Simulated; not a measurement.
# N on W (Tungsten) (100), part 2 of 4

The task, for W (Tungsten): cut and relax a (100) slab, then compare the adsorption sites of N.

DFT PBE, scalar-relativistic, plane waves, PAW. The steps go on from the part before.

### Step 4. N at the top (W) site

input.yaml reads:

```yaml
crystal:
  lattice:
    - [4.5022272037, 0.0, 0.0]
    - [0.0, 4.5022272037, 0.0]
    - [0.0, 0.0, 25.3671107724]
  atoms:
    - { symbol: W, position: [0.0, 0.5, 0.3350795475] }
    - { symbol: W, position: [0.5, 0.0, 0.3350795475] }
    - { symbol: W, position: [0.0, 0.0, 0.3978292122] }
    - { symbol: W, position: [0.5, 0.5, 0.3978292122] }
    - { symbol: W, position: [0.0, 0.5, 0.4593318906] }
    - { symbol: W, position: [0.5, 0.0, 0.4593318906] }
    - { symbol: W, position: [0.0, 0.0, 0.5242301518] }
    - { symbol: W, position: [0.5, 0.5, 0.5242301518] }
    - { symbol: W, position: [0.0, 0.5, 0.5795278941] }
    - { symbol: W, position: [0.5, 0.0, 0.5795278941] }
    - { symbol: "N", position: [0.5, 0.0, 0.6717733224] }
basis:
  ecutwfc: 420
kpoints:
  mp_grid: { grid: [7, 7, 1] }
hamiltonian:
  xc: pbe
scf:
  occupations: { method: gaussian, width: 0.1 }
output:
  forces: true
  eigenvalues: true
  write_density: true
  write_potential: true
  elf: true
  volumetric_format: npy
relax:
  adjacent_minimum: "off"
  f_tol: 0.03
  max_steps: 70
  constraints: [{ sites: [0, 1, 2, 3] }]
efield:
  axis: 3
  dipole_correction: true
```

Started as:

```sh
> dft run input.yaml --threads 2 --pin off --max-ram 5120MiB --backend cpu --events-out ev --progress --plain --runs-dir out
```

Standard output:

```text
Warning: RAYON_NUM_THREADS=2 ignored (pool sized by the plan → 2); use --threads N
Engine: dft, x86_64-unknown-linux-gnu
Pseudopotentials: kind: paw
Pseudopotential: W, paw, valence charge 14, recommended cutoff 420 eV (normal), W.paw
Pseudopotential: N, paw, valence charge 5, recommended cutoff 420 eV (normal), N.paw
Functional definition: PBE
  parameter kappa = 0.804
  parameter beta = 0.06672455060314922
  exchange = pbe_x(kappa = kappa, mu = beta*pi^2/3)
  correlation = pbe_c(beta = beta)
Crystal: 11 atoms, lattice volume = 514.193 Å³
Basis set: ecut = 420 eV, 10101 PW (Γ), exchange–correlation on 64×64×360 points (8 copies of the dense FFT grid, shifted against one another)
Bands: 87, of which v1, the nominal top of the filled ones, is band 73 counted from 1 (72 counted from 0)
Symmetry: 8 space group operations
Space group: P4mm (ITA 99), of the structure as read, at distance tolerance 8.0e-5 Å
k-points: 10 of 49
Non-local potential: W, projectors of the file, l = 0: 3, l = 1: 2, l = 2: 2, l = 3: 1
Non-local potential: N, projectors of the file, l = 0: 2, l = 1: 2, l = 2: 1
PAW form: soft (Blöchl's): semilocal exchange-correlation on the pseudo side does not see the compensation charge
PAW one-centre angular grid: W, 590 points (default); XC on 64 Gauss nodes
PAW one-centre angular grid: N, 110 points (default); XC on 64 Gauss nodes
Initial density: superposition of atomic densities (neutral atoms: chi_scale 0, normalization atom), corrected by the library's trained network
Initial wavefunctions: pseudopotential atomic-orbital guess
Functional: x = pbe(κ = 0.804, μ = 0.2195149727645171), c = pbe(β = 0.06672455060314922)
SCF iter   1: F=—  HF=-104218.872171 eV  |F-HF|=—  |Δ(HF+E_count)|=         —  Δρ=2.01e-2  dr2=1.65e1  ethr=1.77e-3  p=-0.395 e·Å  D=-1.39e-1 V/Å  ΔV_dip=3.52 eV  dr2_dipole=6.66e0  V_vac-E_F(+/−)=7.80/4.27 eV  ⟨swp⟩=10.2  Hψ=4435  notcnv=0
efield: sawtooth ramp at fractional position 0.9534 (placed from the atoms, in the widest stretch of the axis that holds none; the zero of the levels goes with the place), width 0.1000; the density the first Hamiltonian is built on has a dipole p = -0.395 e·Å; the dipole correction subtracts the counter field D = -1.39e-1 V/Å, which shifts the + side's vacuum level by +3.52 eV against the − side's; the planar-averaged density in the ramp window peaks in size at 4.6e-5 e/Å³
preconditioner: auto → LDOS  [metal: Δε(μ)=0.014 eV  Ē_g=4.406 eV  σ=0.100 eV  W_gap=0.08  n_scr=104 (ndim 8)  ℏωp=13.2 eV  f_vac=0.575  D(μ)=16.41/eV (n_scr^D=122)  β→1.0]
SCF iter   2: F=—  HF=-104218.662705 eV  |F-HF|=—  |Δ(HF+E_count)|=   2.09e-1  Δρ=1.30e-2  dr2=9.31e-1  ethr=1.77e-3  p=-0.366 e·Å  D=-1.29e-1 V/Å  ΔV_dip=3.27 eV  dr2_dipole=1.91e-2  V_vac-E_F(+/−)=7.56/4.30 eV  ⟨swp⟩=2.3  Hψ=1425  notcnv=0  defer=67
SCF iter   3: F=—  HF=-104218.592307 eV  |F-HF|=—  |Δ(HF+E_count)|=   7.04e-2  Δρ=2.55e-3  dr2=1.17e-1  ethr=6.42e-4  p=-0.364 e·Å  D=-1.28e-1 V/Å  ΔV_dip=3.25 eV  dr2_dipole=4.49e-2  V_vac-E_F(+/−)=7.52/4.28 eV  ⟨swp⟩=2.0  Hψ=1197  notcnv=0  defer=67
SCF iter   4: F=—  HF=-104218.595089 eV  |F-HF|=—  |Δ(HF+E_count)|=   2.78e-3  Δρ=8.78e-4  dr2=1.55e-2  ethr=8.07e-5  p=-0.358 e·Å  D=-1.26e-1 V/Å  ΔV_dip=3.20 eV  dr2_dipole=5.83e-3  V_vac-E_F(+/−)=7.45/4.26 eV  ⟨swp⟩=2.0  Hψ=948  notcnv=0  defer=67
SCF iter   5: F=—  HF=-104218.595427 eV  |F-HF|=—  |Δ(HF+E_count)|=   3.38e-4  Δρ=3.23e-4  dr2=2.65e-3  ethr=1.07e-5  p=-0.357 e·Å  D=-1.25e-1 V/Å  ΔV_dip=3.18 eV  dr2_dipole=1.19e-3  V_vac-E_F(+/−)=7.43/4.24 eV  ⟨swp⟩=2.0  Hψ=1034  notcnv=0  defer=64
SCF iter   6: F=—  HF=-104218.595487 eV  |F-HF|=—  |Δ(HF+E_count)|=   6.02e-5  Δρ=6.14e-5  dr2=4.83e-5  ethr=1.83e-6  p=-0.356 e·Å  D=-1.25e-1 V/Å  ΔV_dip=3.17 eV  dr2_dipole=6.44e-6  V_vac-E_F(+/−)=7.41/4.24 eV  ⟨swp⟩=2.0  Hψ=1010  notcnv=0  defer=64
SCF iter   7: F=-104218.595494 eV  HF=-104218.595498 eV  |F-HF|=4.06e-6  |Δ(HF+E_count)|=   1.14e-5  Δρ=2.30e-5  dr2=6.70e-6  ethr=1.55e-8  p=-0.355 e·Å  D=-1.25e-1 V/Å  ΔV_dip=3.17 eV  dr2_dipole=1.51e-7  V_vac-E_F(+/−)=7.41/4.24 eV  ⟨swp⟩=32.5  Hψ=11296  notcnv=0
SCF 1 converged in 7 iterations: F = -104218.595494 eV  dr2 = 6.70e-6
relax step   1: F+E_penalty+E_count = -104218.59549405 eV  Δ(F+E_penalty+E_count) = +0.000e0 eV  max|allowed force component| = 6.656e0 eV/Å  Δτ_max = 0.0000 Å  (7 SCF iters, dr2 threshold 2.25e-5 eV, accepted)
[... 15 lines left out ...]
relax step   2: F+E_penalty+E_count = -104221.05296108 eV  Δ(F+E_penalty+E_count) = -2.457e0 eV  max|allowed force component| = 5.840e0 eV/Å  Δτ_max = 0.1934 Å  (10 SCF iters, dr2 threshold 1.00e-4 eV, accepted)
[... 10 lines left out ...]
relax step   3: F+E_penalty+E_count = -104221.57693870 eV  Δ(F+E_penalty+E_count) = -5.240e-1 eV  max|allowed force component| = 7.145e0 eV/Å  Δτ_max = 0.1912 Å  (6 SCF iters, dr2 threshold 1.00e-4 eV, accepted)
[... 9 lines left out ...]
relax step   4: F+E_penalty+E_count = -104221.92258664 eV  Δ(F+E_penalty+E_count) = -3.456e-1 eV  max|allowed force component| = 8.634e-1 eV/Å  Δτ_max = 0.0702 Å  (6 SCF iters, dr2 threshold 1.00e-4 eV, accepted)
[... 10 lines left out ...]
relax step   5: F+E_penalty+E_count = -104221.91420187 eV  Δ(F+E_penalty+E_count) = +8.385e-3 eV  max|allowed force component| = 5.360e-1 eV/Å  Δτ_max = 0.1017 Å  (6 SCF iters, dr2 threshold 4.66e-5 eV, rejected (line search))
[... 12 lines left out ...]
relax step   6: F+E_penalty+E_count = -104221.94396005 eV  Δ(F+E_penalty+E_count) = -2.137e-2 eV  max|allowed force component| = 2.535e-2 eV/Å  Δτ_max = 0.0305 Å  (9 SCF iters, accepted)
WARN: The output density's exchange-correlation potential varies sharply where the density is thin. Do not read a vacuum level from v_tot or v_xc, or from such a field of the output density. On a cell that repeats whose density bears no net charge and no dipole along the vacuum's axis use v_es (v_loc + v_h of the components); under efield.dipole_correction with no amplitude use v_es + v_field, which holds any external_charges[].barrier, or the levels of the report's work_function block, which leave it out; under a non-zero efield.amplitude the vacuum is tilted and has no level; on a cell that repeats and bears such a dipole with no correction it is tilted too, and efield.dipole_correction with no amplitude gives each side of its ramp a level where efield: is served; in a cell that repeats whose density bears a net charge (total_charge, or a fill off its count) it is curved and has none; of a slab under crystal.periodic whose density bears no net charge use v_es, which has a level on each side, short of where the two are joined; of another it falls or rises all the way out and has none; of a slab beside external_charges read slab_vacuum_level instead, which it has where they leave it neutral. The grid or the basis barely resolves most such structure, and the values can differ between equally converged runs; as a rule a tighter scf.convergence.dr2_threshold does not remove it. Where the density itself ripples (under the LDA too) a higher basis.ecutwfc lessens it. The files hold the spikes' plane waves up to the density's cutoff. Files: v_tot_of_output_density and the like, and their columns of v_z.tsv (output.write_potential); v_xc_of_output_density and the like, and their columns of v_comp_z.tsv (output.write_potential_components). Measured: with its Gaussian average of σ = 0.25 Å subtracted twice, the exchange-correlation potential is over 0.1 eV at 134 of the grid points where the equally averaged density (valence and model cores) is under 1e-3 e/Å³, and 0.330 eV at the most among them, at an averaged density of 1.0e-3 e/Å³. The input density's (outcome.potential() and, of a run that writes arrays, v_tot and v_xc) is over 0.1 eV, so measured, at 137 points of its own thin density, 0.331 eV at the most. See output.write_potential in the manual, Limitations
SCF converged after 9 iterations
Free energy (F): -104221.943960 eV
Harris-Foulkes:  -104221.943960 eV  (|F-HF|=1.69e-8)
Internal energy: -104221.872656 eV  (E = F + TS)
E sigma→0 (E₀):  -104221.908308 eV
Entropy (-TS):   -0.071304 eV (-6.482 meV/atom)
Fermi energy:    3.238222 eV
Dipole field:    D = -0.117323 V/Å  (p = -0.333386 e·Å, saw-weighted, corrected)
Work function:   Φ+ = 7.1371 eV   Φ− = 4.1610 eV
Levels:          The Fermi level and band energies are counted from a zero that moves with the ramp; work functions are not
--- Per-component energies (eV) ---
  E_band       = -3481.329660
  E_kinetic    = 4596.320452
  E_local      = -184718.024958  (includes V_loc(G=0)·N_el)
  E_nonlocal   = 60.727060
  E_hartree    = 90151.458902
  E_xc         = -2711.105826
  E_vxc        = -2439.695239  (∫ρ·V_xc dr)
  E_paw        = -85751.704949  (= ΣΔE_a)
  E_vpaw       = -1268.034577  (= ΣTr[D̂ρ^β])
  E_aug_tail   = -0.000517  (compensation charges beyond the density's cutoff)
  E_efield     = 0.019557  (sawtooth field / dipole correction)
  E_vefield    = -15.536393  (∫n·V_field dr)
  E_ewald      = 74150.437622
  E_smearing   = -0.071304  (= −TS)
  E_closure    = -0.000000  (closes the sum)
  Σ components = -104221.943960   (vs F -104221.943960, Δ=0.00e0)
--- Forces (eV/Å), atoms counted from 1 ---
  atom   1  W      0.00000000     0.00000000     1.51002331
  atom   2  W      0.00000000     0.00000000     1.68504042
  atom   3  W     -0.00000000     0.00000000    -1.60344092
  atom   4  W     -0.00000000     0.00000000    -1.60344092
  atom   5  W      0.00000000    -0.00000000     0.00342360
  atom   6  W     -0.00000000    -0.00000000    -0.01575435
  atom   7  W     -0.00000000     0.00000000    -0.01096398
  atom   8  W      0.00000000    -0.00000000    -0.01096398
  atom   9  W      0.00000000    -0.00000000     0.02535115
  atom  10  W      0.00000000     0.00000000     0.02480598
  atom  11  N     -0.00000000    -0.00000000    -0.00403943
  max |Σ_I F_I| component: 4.09e-5 eV/Å
--- Band table (eV; the first three rows and the last of 10) ---
  k-point 0: bands = ["-70.7509", "-70.6900", "-70.6689", "-70.6471", "-70.6180", "-70.5124", "-70.4939", "-70.3358", "-70.3357", "-70.0371", "-35.4548", "-35.4548", "-35.1947", "-35.1947", "-35.1779", "-35.1132", "-35.0972", "-35.0882", "-35.0882", "-34.9912", "-34.9554", "-34.9554", "-34.8649", "-34.8265", "-34.8265", "-34.7344", "-34.6812", "-34.6124", "-34.6124", "-34.5540", "-34.5369", "-34.5128", "-34.5128", "-34.4162", "-34.4162", "-34.3182", "-34.2952", "-34.2952", "-34.2104", "-34.2104", "-8.7952", "-5.3258", "-3.4302", "-2.0591", "-1.8877", "-1.8457", "-1.7336", "-1.2934", "-0.6486", "-0.6349", "-0.5045", "-0.0232", "-0.0232", "0.1214", "0.2447", "0.2447", "0.8028", "0.8028", "0.9454", "1.0777", "1.8209", "1.8209", "2.1529", "2.2974", "2.2974", "2.5611", "2.5611", "2.6097", "2.9560", "2.9560", "2.9722", "3.1788", "3.6579", "3.8637", "3.8637", "4.4651", "4.8925", "4.9679", "4.9679", "5.0918", "5.1107", "5.4043", "5.4043", "5.9265", "5.9498", "6.1305", "6.4745"]
[... 3 lines left out ...]
--- Relaxed structure (6 steps of the walk, 5 accepted, 0 SCFs on fresh bases) ---
  F+E_penalty+E_count = -104221.94396005 eV   max|allowed force component| = 2.535e-2 eV/Å
  atoms:
    - { symbol: W, position: [0.0, 0.5, 0.33507954750000013] }
    - { symbol: W, position: [0.5, 0.0, 0.33507954750000013] }
    - { symbol: W, position: [0.0, 0.0, 0.39782921220000006] }
    - { symbol: W, position: [0.5, 0.5, 0.39782921220000006] }
    - { symbol: W, position: [8.563189684137373e-19, 0.5, 0.4601141372071232] }
    - { symbol: W, position: [0.5, 0.0, 0.45994441316217494] }
    - { symbol: W, position: [-5.792448758967914e-19, 2.1388635637984648e-35, 0.5237010121270778] }
    - { symbol: W, position: [0.5, 0.5, 0.5237010121270778] }
    - { symbol: W, position: [3.59770414797263e-19, 0.5, 0.579856544050193] }
    - { symbol: W, position: [0.5, 0.0, 0.5917019443610417] }
    - { symbol: N, position: [0.5, 0.0, 0.659134844185863] }
```

Wall time 96 s (2 threads of Intel Xeon 6975P-C (Granite Rapids), shared host); peak memory 1.1 GiB.

Relaxation path:

```csv
step,E - E(step 1) (eV/cell),largest force component (eV/Å)
1,0.0000,6.6556
2,-2.4575,5.8401
3,-2.9814,7.1451
4,-3.3271,0.8634
5,-3.3187,0.5360
6,-3.3485,0.0254
```

Step 1 is the start. Step 5 was tried and not accepted.

From the log: work function 7.14 eV (top face), 4.16 eV (bottom face); dipole along +c -0.333 e·Å per cell.

Density in a lattice plane of the grid's cell (edges 4.50 and 25.37 Å, at 0.000 of the third edge), which holds W and N.

Ten even steps from ' ' (0.00 e/Å³) to '@' (5.03 e/Å³):
```
            
            
            
            
            
            
    ..##..  
    --@@--  
++..  ..  ..
##..  ..  ..
    --@@--  
##==      ==
    --@@--  
      ::    
            
            
            
            
            
            
```
Columns run along the first of these edges and rows up along the second, over one cell in 6 and 20 even steps from the bottom left corner. Atoms in the plane (fractional): W at (0.50, 0.34), W at (0.00, 0.40), W at (0.50, 0.46), W at (1.00, 0.52), W at (0.50, 0.59), N at (0.50, 0.66).

ELF in the same plane.

Ten even steps from '0' (0.00) to '9' (0.89):
```
000000
000000
000000
000000
000100
018981
028482
436263
632223
743234
246364
064446
145554
332423
110001
000000
000000
000000
000000
000000
```
Columns run along the first of these edges and rows up along the second, over one cell in 6 and 20 even steps from the bottom left corner. Atoms in the plane (fractional): W at (0.50, 0.34), W at (0.00, 0.40), W at (0.50, 0.46), W at (1.00, 0.52), W at (0.50, 0.59), N at (0.50, 0.66).

Both are smooth fields of the valence electrons: close to the nuclei they are not physical.

Outside the cores ELF peaks at 0.93 beside N, off the lines to its neighbours, 0.7 Å from N; 0.79 in the shell around N, 0.6 Å from N; 0.55 between the atoms, 1.7 Å from W.

(Part 2 of 4 ends here.)
